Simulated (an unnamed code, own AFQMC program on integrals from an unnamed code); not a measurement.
**ScB (triplet): quantum Monte Carlo beside coupled cluster at distance Sc1–B2 = 1.927 Å, def2-TZVP**

Aim: compute ScB (triplet) with auxiliary-field quantum Monte Carlo on the same integrals as coupled cluster, and set the energies side by side.

The runs use the unnamed code, Gaussian basis, and an in-house AFQMC program on its integrals; all values are calculated; def2-TZVP, frozen cores.

The runs, in order: PBE (unrestricted); CCSD(T) on UHF; r2SCAN (unrestricted); PBE0 (unrestricted); B3LYP (unrestricted); CCSDT(Q) on UHF; wB97M-V (unrestricted); B2PLYP (unrestricted); Phaseless AFQMC, CISD trial on UHF; Phaseless AFQMC, single-determinant trial on UHF.

3 further runs of the same task are left out: 3 that didn't finish.

## Step 1: The system

The geometry derives from a PBE0/def2-TZVP stationary point (not a proven minimum). One bond is set to the value named and the two fragments are kept rigid.

2 atoms, charge 0, spin multiplicity 3.

Atoms are counted from 1 here; the program's logs count them from 0.

Bond lengths: Sc1–B2 1.927 Å.

## Step 2: PBE (unrestricted)

in.yaml

```yaml
crystal:
  periodic: [false, false, false]
  atoms:
    - {symbol: Sc, position_ang: [0.000000, 0.000000, 0.000000]}
    - {symbol: B, position_ang: [0.000000, 0.000000, 1.927000]}
basis:
  gaussian: {orbitals: def2-TZVP}
magnetization: {spin_polarized: true, initial_magnetization: 2}
hamiltonian: {xc: {name: PBE}}
output: {orbitals: {seedname: orbitals}}
```

Launch:

```sh
dft run in.yaml --threads 1 --pin off --events-out ev --progress --plain --max-ram 8192MiB --backend cpu
```

Standard output:

```text
Functional definition: PBE
  name "PBE"
  cite "Perdew, Burke & Ernzerhof, Phys. Rev. Lett. 77, 3865 (1996) doi:10.1103/PhysRevLett.77.3865"
  parent pbe
  parameter kappa = 0.804
  parameter beta = 0.06672455060314922
  exchange = pbe_x(kappa = kappa, mu = beta*pi^2/3)
  correlation = pbe_c(beta = beta)
617 factors; their error is unknown
mean field evaluation 1: about -21356.0389 eV, gradient 3.2e1 eV
mean field evaluation 2: about -21322.8815 eV, gradient 6.5e1 eV
mean field evaluation 4: about -21342.8492 eV, gradient 5.7e1 eV
mean field evaluation 8: about -21362.8917 eV, gradient 2.2e-1 eV
mean field evaluation 16: about -21362.8570 eV, gradient 4.9e-4 eV
mean field evaluation 32: about -21362.8839 eV, gradient 2.2e-5 eV
mean field evaluation 64: about -21362.9210 eV, gradient 2.6e-1 eV
mean field evaluation 96: about -21362.8570 eV, gradient 2.3e-6 eV
mean field evaluation 128: about -21362.7585 eV, gradient 3.5e-1 eV
mean field evaluation 160: about -21358.6810 eV, gradient 1.8e1 eV
mean field evaluation 192: about -21362.7813 eV, gradient 4.2e-1 eV
mean field evaluation 224: about -21362.7537 eV, gradient 1.1e-3 eV
mean field -21362.92367518 eV, -785.0729647532 hartree, gradient 4.5e-6 eV, S^2 2.988937; 14 other end points of the search recorded, 0 dependent functions left out
reference -21362.92371214 eV, -785.0729661113 hartree; 14, 12 occupied and 62, 64 virtual orbitals, 617 factors
Total energy: -21362.92371214 eV, -785.0729661113 hartree
```

It took 21 s on 1 thread of AMD EPYC 7R13 (Zen 3), shared host; peak memory 0.73 GiB.

From the report: ⟨S²⟩ of the determinant 2.989 (pure triplet: 2.00). The determinant is far from a pure spin state, so its energy mixes those of several spin states (harmless only where they are near-degenerate, as at dissociation).

## Step 3: CCSD(T) on UHF

Edit in.yaml of step 2 so:

```diff
@@ -8,3 +8,2 @@
 magnetization: {spin_polarized: true, initial_magnetization: 2}
-hamiltonian: {xc: {name: PBE}}
-output: {orbitals: {seedname: orbitals}}
+correlation: {method: ccsd_t, electrons: outside_noble_gas, hamiltonian_folder: ham}
```

Launch:

```sh
dft run in.yaml --threads 1 --pin off --events-out ev --progress --plain --max-ram 24576MiB --backend cuda --devices 0, --max-vram 18GiB
```

Standard output, shortened:

```text
Functional definition: HF
  name "HF"
  cite "Fock, Z. Phys. 61, 126 (1930) doi:10.1007/BF01340294"
  parent pbe
[...]
635 factors; integrals over basis functions are off by at most 6.2e-4 eV
[...]
mean field -21340.70098286 eV, -784.2562958736 hartree, gradient 5.5e-6 eV, S^2 2.961319; 38 other end points of the search recorded, 0 dependent functions left out
determinant -21340.70098286 eV, -784.2562958736 hartree, with singles and doubles -21344.21732966 eV, -784.3855192348 hartree
determinant -21340.61718098 eV, -784.2532162112 hartree, with singles and doubles -21343.99288675 eV, -784.3772711102 hartree
determinant -21340.59594477 eV, -784.2524357948 hartree, with singles and doubles -21343.98139155 eV, -784.3768486693 hartree
determinant -21340.58677612 eV, -784.2520988531 hartree, with singles and doubles -21344.05597049 eV, -784.3795893946 hartree
[...]
determinant -21340.55483581 eV, -784.2509250684 hartree, with singles and doubles -21344.19228056 eV, -784.3845986976 hartree
determinant -21340.34612416 eV, -784.2432550567 hartree, with singles and doubles -21343.95941876 eV, -784.3760411840 hartree
determinant -21340.19100677 eV, -784.2375545976 hartree, with singles and doubles -21343.91000765 eV, -784.3742253593 hartree
determinant -21339.82151523 eV, -784.2239760340 hartree, with singles and doubles -21343.91598825 eV, -784.3744451422 hartree
10 core orbitals not correlated: weight in the atoms' cores, before any rotation towards them, 0.996 or more for the frozen orbitals, at most 0.002 for the correlated occupied ones
reference -21340.70098286 eV, -784.2562958736 hartree; 4, 2 occupied and 62, 64 virtual orbitals, 635 factors
second order -2.86554205 eV of doubles, -0.00000000 eV of singles
cycle   1  -3.48373516 eV  change    7.4e-7 eV  update   5.3e-6
perturbative correction -0.30525471 eV, -0.0112179038 hartree
Total energy: -21344.48997274 eV, -784.3955386833 hartree
```

Wall time 69 s (1 × NVIDIA H100 80GB HBM3 with 1 thread of AMD EPYC 7R13 (Zen 3), shared host); peak host memory 0.86 GiB.

From the report: ⟨S²⟩ of the determinant 2.961 (pure triplet: 2.00); correlation -3.7890 eV; T1 0.073; largest double amplitude 0.04. The determinant is far from a pure spin state, so its energy mixes those of several spin states (harmless only where they are near-degenerate, as at dissociation).

This run also writes the integrals to the folder ham.

## Step 4: r2SCAN (unrestricted)

Edit in.yaml of step 3 so:

```diff
@@ -8,2 +8,2 @@
 magnetization: {spin_polarized: true, initial_magnetization: 2}
-correlation: {method: ccsd_t, electrons: outside_noble_gas, hamiltonian_folder: ham}
+hamiltonian: {xc: {name: r2SCAN}}
```

Launch:

```sh
dft run in.yaml --threads 1 --pin off --events-out ev --progress --plain --max-ram 8192MiB --backend cpu
```

Standard output, shortened:

```text
Functional definition: r2SCAN
  name "r2SCAN"
  cite "Furness, Kaplan, Ning, Perdew & Sun, J. Phys. Chem. Lett. 11, 8208 (2020) doi:10.1021/acs.jpclett.0c02405"
  cite "Furness, Kaplan, Ning, Perdew & Sun, J. Phys. Chem. Lett. 11, 9248 (2020) doi:10.1021/acs.jpclett.0c03077"
  parent r2scan
[...]
617 factors; their error is unknown
[...]
mean field -21368.63672322 eV, -785.2829153961 hartree, gradient 1.5e-6 eV, S^2 2.995940; 21 other end points of the search recorded, 0 dependent functions left out
reference -21368.63675055 eV, -785.2829164006 hartree; 14, 12 occupied and 62, 64 virtual orbitals, 617 factors
Total energy: -21368.63675055 eV, -785.2829164006 hartree
```

Wall time 68 s (1 thread of AMD EPYC 7R13 (Zen 3), shared host); peak memory 0.73 GiB.

From the report: ⟨S²⟩ of the determinant 2.996 (pure triplet: 2.00). The determinant is far from a pure spin state, so its energy mixes those of several spin states (harmless only where they are near-degenerate, as at dissociation).

## Step 5: PBE0 (unrestricted)

Edit in.yaml of step 4 so:

```diff
@@ -8,2 +8,3 @@
 magnetization: {spin_polarized: true, initial_magnetization: 2}
-hamiltonian: {xc: {name: r2SCAN}}
+hamiltonian: {xc: {name: PBE0}}
+output: {orbitals: {seedname: orbitals}}
```

Launched as before.

Standard output, shortened:

```text
Functional definition: PBE0
  name "PBE0"
  cite "Adamo & Barone, J. Chem. Phys. 110, 6158 (1999) doi:10.1063/1.478522"
  cite "Perdew, Burke & Ernzerhof, Phys. Rev. Lett. 77, 3865 (1996) doi:10.1103/PhysRevLett.77.3865"
  parent pbe
[...]
722 factors; their error is unknown
[...]
mean field -21363.75285904 eV, -785.1034366981 hartree, gradient 2.8e-6 eV, S^2 2.980366; 23 other end points of the search recorded, 0 dependent functions left out
reference -21363.75288732 eV, -785.1034377371 hartree; 14, 12 occupied and 62, 64 virtual orbitals, 722 factors
Total energy: -21363.75288732 eV, -785.1034377371 hartree
```

Run time: 29 s. Hardware: 1 thread of AMD EPYC 7R13 (Zen 3), shared host; peak memory 0.73 GiB.

From the report: ⟨S²⟩ of the determinant 2.980 (pure triplet: 2.00). The determinant is far from a pure spin state, so its energy mixes those of several spin states (harmless only where they are near-degenerate, as at dissociation).

## Step 6: B3LYP (unrestricted)

Edit in.yaml of step 5 so:

```diff
@@ -8,3 +8,2 @@
 magnetization: {spin_polarized: true, initial_magnetization: 2}
-hamiltonian: {xc: {name: PBE0}}
-output: {orbitals: {seedname: orbitals}}
+hamiltonian: {xc: {name: B3LYP}}
```

Launched as before.

Standard output, shortened:

```text
Functional definition: B3LYP
  name "B3LYP"
  cite "Stephens, Devlin, Chabalowski & Frisch, J. Phys. Chem. 98, 11623 (1994) doi:10.1021/j100096a001"
  cite "Becke, Phys. Rev. A 38, 3098 (1988) doi:10.1103/PhysRevA.38.3098"
  cite "Lee, Yang & Parr, Phys. Rev. B 37, 785 (1988) doi:10.1103/PhysRevB.37.785"
  cite "Vosko, Wilk & Nusair, Can. J. Phys. 58, 1200 (1980) doi:10.1139/p80-159"
[...]
722 factors; their error is unknown
[...]
mean field -21370.44528390 eV, -785.3493787751 hartree, gradient 6.5e-6 eV, S^2 2.980125; 20 other end points of the search recorded, 0 dependent functions left out
reference -21370.44546044 eV, -785.3493852630 hartree; 14, 12 occupied and 62, 64 virtual orbitals, 722 factors
Total energy: -21370.44546044 eV, -785.3493852630 hartree
```

Run time: 29 s. Hardware: 1 thread of AMD EPYC 7R13 (Zen 3), shared host; peak memory 0.73 GiB.

From the report: ⟨S²⟩ of the determinant 2.980 (pure triplet: 2.00). The determinant is far from a pure spin state, so its energy mixes those of several spin states (harmless only where they are near-degenerate, as at dissociation).

## Step 7: CCSDT(Q) on UHF

Edit in.yaml of step 6 so:

```diff
@@ -8,2 +8,2 @@
 magnetization: {spin_polarized: true, initial_magnetization: 2}
-hamiltonian: {xc: {name: B3LYP}}
+correlation: {method: ccsdt_q, electrons: outside_noble_gas}
```

Launch:

```sh
dft run in.yaml --threads 1 --pin off --events-out ev --progress --plain --max-ram 24576MiB --backend cuda --devices 0, --max-vram 18GiB
```

Standard output, shortened:

```text
Functional definition: HF
  name "HF"
  cite "Fock, Z. Phys. 61, 126 (1930) doi:10.1007/BF01340294"
  parent pbe
[...]
1123 factors; integrals over basis functions are off by at most 1.5e-7 eV
[...]
mean field -21340.70098801 eV, -784.2562960628 hartree, gradient 5.5e-6 eV, S^2 2.961319; 39 other end points of the search recorded, 0 dependent functions left out
determinant -21340.70098801 eV, -784.2562960628 hartree, with singles and doubles -21344.21290546 eV, -784.3853566484 hartree
determinant -21340.61718547 eV, -784.2532163761 hartree, with singles and doubles -21343.99314662 eV, -784.3772806601 hartree
determinant -21340.59594958 eV, -784.2524359717 hartree, with singles and doubles -21343.97482739 eV, -784.3766074407 hartree
determinant -21340.58678221 eV, -784.2520990768 hartree, with singles and doubles -21344.05491881 eV, -784.3795507460 hartree
[...]
determinant -21340.19101111 eV, -784.2375547572 hartree, with singles and doubles -21343.90999800 eV, -784.3742250049 hartree
determinant -21339.82151873 eV, -784.2239761630 hartree, with singles and doubles -21343.91599081 eV, -784.3744452364 hartree
10 core orbitals not correlated: weight in the atoms' cores, before any rotation towards them, 0.996 or more for the frozen orbitals, at most 0.002 for the correlated occupied ones
reference -21340.70098801 eV, -784.2562960628 hartree; 4, 2 occupied and 62, 64 virtual orbitals, 1123 factors
second order -2.86554031 eV of doubles, -0.00000000 eV of singles
cycle   1  -3.16870092 eV  change   -3.0e-1 eV  update   1.1e-1
[...]
cycle  58  -3.92305884 eV  change   -2.0e-7 eV  update   1.7e-7
perturbative correction -0.12640834 eV, -0.0046454209 hartree
WARN: the results are in doubt because among natural orbitals the method converges to other amplitudes
Total energy: -21344.75045519 eV, -784.4051112369 hartree
In doubt: among natural orbitals the method converges to other amplitudes
```

It took 1.8 min on 1 × NVIDIA H100 80GB HBM3 with 1 thread of AMD EPYC 7R13 (Zen 3), shared host; peak host memory 0.88 GiB.

From the report: ⟨S²⟩ of the determinant 2.961 (pure triplet: 2.00); correlation -4.0495 eV; T1 0.114; largest double amplitude 0.34. The determinant is far from a pure spin state, so its energy mixes those of several spin states (harmless only where they are near-degenerate, as at dissociation). Mind the lines of doubt at the end of the log.

(Part 1 of 2 ends here.)
